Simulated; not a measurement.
## Cr3As under changes of volume

One of the cells (12.035 Å³/atom); the others are scaled copies at fixed shape and fractional positions:

```xyz
4
Lattice="0.0000 2.8873 2.8873 2.8873 0.0000 2.8873 2.8873 2.8873 0.0000" Properties=species:S:1:pos:R:3 pbc="T T T"
As    0.0000    0.0000    0.0000
Cr    2.8873    2.8873    2.8873
Cr    4.3309    4.3309    4.3309
Cr    1.4436    1.4436    1.4436
```

The cell comes from a database or a generator and needn't be the stable form of this composition.

| Quantity | Value |
| --- | --- |
| Program | unnamed code |
| Functional | PBEsol |
| Potentials or basis | built-in PAW |
| Cutoff | 420 eV (not typed: the program's choice for these potentials) |
| k mesh | 8 × 8 × 8 |
| Occupations | fermi-dirac, width 0.05 eV |
| Spin | collinear spin, ferromagnetic start |
| Starting moments | [0.0, 3.0, 3.0, 3.0] μB |

```csv
volume (Å³/atom),energy over the lowest point (meV/atom),pressure (GPa),moment (μB per cell)
11.313,?,?,?
11.553,1.91,3.5,0.22
11.794,0.00,-0.8,0.30
12.035,3.94,-3.9,0.57
12.275,11.14,-6.4,0.82
12.516,22.44,-9.1,0.91
12.757,37.77,-11.6,0.96
```

Question: What does the run at 11.313 Å³/atom give?

Answer: Energy over the lowest point 10.59 meV/atom; pressure 7.9 GPa; moment 0.25 μB per cell.

Worked out: A Birch-Murnaghan fit of order 3 (a polynomial in V^(-2/3)) to the other rows has its minimum at 11.75 Å³/atom with B0 = V·E''(V) = 157 GPa and B' = 3.7. It gives 8.50 meV/atom at 11.313 Å³/atom, against the run's 10.59, and -dE/dV = 6.3 GPa, against 7.9. A parabola through the other rows of the moment, of slope 1.14 μB per Å³/atom there, extrapolates to -0.09 μB, against the run's 0.25.

Energies are extrapolated to zero smearing.

Caveats: the PAW data sets come from PBE, with cores solved anew for the run's functional, which leaves a small shift of forces and pressure; the starting moments weren't kept.

Timing: 7 timed runs behind this (PBEsol single point; inputs of 4 atoms) took 9.6 to 11 s of wall time each (median 9.9 s), on one thread of Intel Xeon at 2.3 GHz. Launch command: `dft run input.yaml --threads 1 --pin off --max-ram 3584MiB --backend cpu --events-out ev --progress --plain --runs-dir out`. The hosts were shared with other jobs. The program was a development build.
